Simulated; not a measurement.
# VBiO4: guest atoms put in, part 3 of 3

This session takes VBiO4 and sets out to relax the crystal, put Ca on empty sites and find the uptake energy and the swelling and put Li on empty sites and find the uptake energy and the swelling.

DFT r2SCAN, scalar-relativistic, plane waves, PAW.

## (11) Quick check of gap, pressure and forces

The input, input.yaml:

```yaml
crystal:
  lattice:
    - [3.6398865954, -5.842510233, -0.0368308269]
    - [3.6398865954, 5.842510233, -0.0368308269]
    - [-3.603056342, 0.0, 3.6770061897]
  atoms:
    - { symbol: V, position: [0.8749714539, 0.1250285461, 0.75], spin: 2.0 }
    - { symbol: V, position: [0.1250285461, 0.8749714539, 0.25], spin: 2.0 }
    - { symbol: Bi, position: [0.3749863486, 0.6250136514, 0.75] }
    - { symbol: Bi, position: [0.6250136514, 0.3749863486, 0.25] }
    - { symbol: O, position: [0.9354168698, 0.3428710396, 0.6401419312] }
    - { symbol: O, position: [0.6571289604, 0.0645831302, 0.8598580688] }
    - { symbol: O, position: [0.0645831302, 0.6571289604, 0.3598580688] }
    - { symbol: O, position: [0.3428710396, 0.9354168698, 0.1401419312] }
    - { symbol: O, position: [0.7973814185, 0.7047448095, 0.8619944764] }
    - { symbol: O, position: [0.2952551905, 0.2026185815, 0.6380055236] }
    - { symbol: O, position: [0.2026185815, 0.2952551905, 0.1380055236] }
    - { symbol: O, position: [0.7047448095, 0.7973814185, 0.3619944764] }
    - { symbol: Li, position: [0.1041095745, 0.8957762412, 0.7499429078] }
basis:
  ecutwfc: 500
kpoints:
  mp_grid: { grid: [6, 6, 6] }
hamiltonian:
  xc: r2scan
scf:
  occupations: { method: gaussian, width: 0.1 }
  lower_state_search: "off"
output:
  forces: true
  stress: true
  eigenvalues: true
  populations: true
magnetization:
  spin_polarized: true
```

Run with:

```console
$ dft run input.yaml --threads 2 --pin off --max-ram 5120MiB --backend cpu --events-out ev --progress --plain --runs-dir out
```

Output:

```text
Warning: RAYON_NUM_THREADS=2 ignored (pool sized by the plan → 2); use --threads N
Engine: dft, x86_64-unknown-linux-gnu
Pseudopotentials: kind: paw
Pseudopotential: V, paw, valence charge 13, recommended cutoff 500 eV (meta_gga), V.paw
Pseudopotential: Bi, paw, valence charge 15, recommended cutoff 500 eV (meta_gga), Bi.paw
Pseudopotential: O, paw, valence charge 6, recommended cutoff 500 eV (meta_gga), O.paw
Pseudopotential: Li, paw, valence charge 3, recommended cutoff 500 eV (meta_gga), Li.paw
Functional definition: r2SCAN
  parameter k0 = 0.174
  parameter k1 = 0.065
  parameter a1 = 4.9479
  exchange = r2scan_x(k0 = k0, k1 = k1, a1 = a1)
  correlation = r2scan_c
Crystal: 13 atoms, lattice volume = 154.840 Å³
Basis set: ecut = 500 eV, 3949 PW (Γ), exchange–correlation on 216×216×160 points (64 copies of the dense FFT grid, shifted against one another)
Bands: 69, of which v1, the nominal top of the filled ones, is band 54 counted from 1 (53 counted from 0)
Symmetry: 1 space group operations
Space group: P1 (ITA 1), of the structure as read, at distance tolerance 5.4e-5 Å
Magnetic group: BNS 1.1 (UNI 1), of the structure as read, at distance tolerance 5.4e-5 Å
k-points: 112 of 216 (time reversal used)
Non-local potential: V, projectors of the file, l = 0: 3, l = 1: 2, l = 2: 3, l = 3: 1
Non-local potential: Bi, projectors of the file, l = 0: 2, l = 1: 2, l = 2: 2, l = 3: 2
Non-local potential: O, projectors of the file, l = 0: 2, l = 1: 2, l = 2: 1
Non-local potential: Li, projectors of the file, l = 0: 3, l = 1: 2, l = 2: 1
PAW form: soft (Blöchl's): semilocal exchange-correlation on the pseudo side does not see the compensation charge
PAW frozen core: V, regenerated for the run's functional (the file was generated under x = pbe(κ = 0.804, μ = 0.2195149727645171), c = pbe(β = 0.06672455060314922))
PAW frozen core: Bi, regenerated for the run's functional (the file was generated under x = pbe(κ = 0.804, μ = 0.2195149727645171), c = pbe(β = 0.06672455060314922))
PAW frozen core: O, regenerated for the run's functional (the file was generated under x = pbe(κ = 0.804, μ = 0.2195149727645171), c = pbe(β = 0.06672455060314922))
PAW one-centre angular grid: V, 590 points (default); XC on 160 Gauss nodes
PAW one-centre angular grid: Bi, 590 points (default); XC on 160 Gauss nodes
PAW one-centre angular grid: O, 302 points (default); XC on 160 Gauss nodes
PAW one-centre angular grid: Li, 302 points (default); XC on 327 of its mesh's 2665 points in the sphere
Initial density: superposition of atomic densities (chi_scale 0.1, normalization cell, long waves kept (reshape's long-wave potential 0.05 eV rms))
Starting moments: Σ|m| = 4 μB on 2 of 13 sites
Initial wavefunctions: pseudopotential atomic-orbital guess
Functional: x = r2scan, c = r2scan; τ floored in thin density (d = 2e-4 eV/Å³)
SCF iter   1: F=-35400.724407 eV  HF=-35416.408880 eV  |F-HF|=1.57e1  |Δ(HF+E_count)|=         —  Δρ=7.51e-2 (↑3.78e-2 ↓7.51e-2)  dr2=2.17e1  dr2_τ=4.15e-1  dr2_m=2.18e0  M=1.000 μB ∫|m|=2.764 μB  β_m=0.30  ethr=3.10e-3  ⟨swp⟩=6.1  Hψ=58232  notcnv=0  defer=36
preconditioner: auto → Kerker (q_TF=auto, 2.565 Å⁻¹)  [metal: Δε(μ)=0.022 eV  Ē_g=15.048 eV  σ=0.100 eV  W_gap=0.12  n_scr=36 (ndim 8)  ℏωp=28.2 eV  f_vac=0.000  D(μ)=1.79/eV (n_scr^D=10)]
spin=Collinear: Kerker preconditioning applied to the charge; magnetization (m = ρ↑ − ρ↓) channel mixes plain (no charge-response kernel on spin).
SCF iter   2: F=-35411.991165 eV  HF=-35414.864416 eV  |F-HF|=2.87e0  |Δ(HF+E_count)|=    1.54e0  Δρ=4.55e-2 (↑3.75e-2 ↓4.55e-2)  dr2=6.66e0  dr2_τ=7.79e-2  dr2_m=1.47e0  M=1.000 μB ∫|m|=2.249 μB  β_m=0.30  ethr=3.10e-3  ⟨swp⟩=2.5  Hψ=31706  notcnv=0  defer=1782  κ⁻¹=1.0e0(r=1)
SCF iter   3: F=-35413.173509 eV  HF=-35414.766395 eV  |F-HF|=1.59e0  |Δ(HF+E_count)|=   9.80e-2  Δρ=3.23e-2 (↑3.00e-2 ↓3.23e-2)  dr2=3.64e0  dr2_τ=4.21e-2  dr2_m=9.00e-1  M=1.000 μB ∫|m|=2.090 μB  β_m=0.30  ethr=3.10e-3  ⟨swp⟩=2.2  Hψ=21090  notcnv=0  defer=1764  κ⁻¹=1.3e-1(r=2)
SCF iter   4: F=-35414.182641 eV  HF=-35414.664259 eV  |F-HF|=4.82e-1  |Δ(HF+E_count)|=   1.02e-1  Δρ=2.59e-2 (↑2.59e-2 ↓2.11e-2)  dr2=1.26e0  dr2_τ=3.15e-2  dr2_m=5.69e-1  M=1.000 μB ∫|m|=1.915 μB  β_m=0.30  ethr=3.10e-3  ⟨swp⟩=2.9  Hψ=24125  notcnv=0  defer=1733  κ⁻¹=1.1e-1(r=3)
Error: SIGTERM received: cancelled by the caller after 4 completed SCF iterations
```

Wall time 68 s (2 threads of Intel Xeon Platinum 8375C at 2.90GHz (Ice Lake), shared host).

Time ran out before the run ended; nothing from it is used below.

## (12) What came out

This closing draws on all 3 parts. Changes of volume or cell count from the first structure of part 1.

| quantity | value |
| --- | --- |
| relaxed cell (conventional) | a = 5.121 Å, b = 5.121 Å, c = 11.624 Å, α = 90.00°, β = 90.00°, γ = 90.00° |
| space group (0.01 Å) | I4_1/a (No. 88) |
| volume | 12.70 Å³/atom |
| formation energy (elements from runs with the same settings, not shown) | -2.12 eV/atom |
| 4 Ca put on empty site 1 in one host cell | last run: coarse probe, timeout |
| 1 Ca put on empty site 1 in one host cell | last run: coarse probe, timeout |
| 4 Li put on empty site 1 in one host cell | last run: coarse probe, timeout |
| 1 Li put on empty site 1 in one host cell | last run: coarse probe, timeout |

**Reading.** The relaxed volume is 1.4 % smaller than at the start. The start is a reported cell, which holds thermal expansion that this zero-temperature run lacks. Cases that were not finished in the time allowed give no energy. These runs have no spin-orbit coupling; with Bi it would split and shift bands.
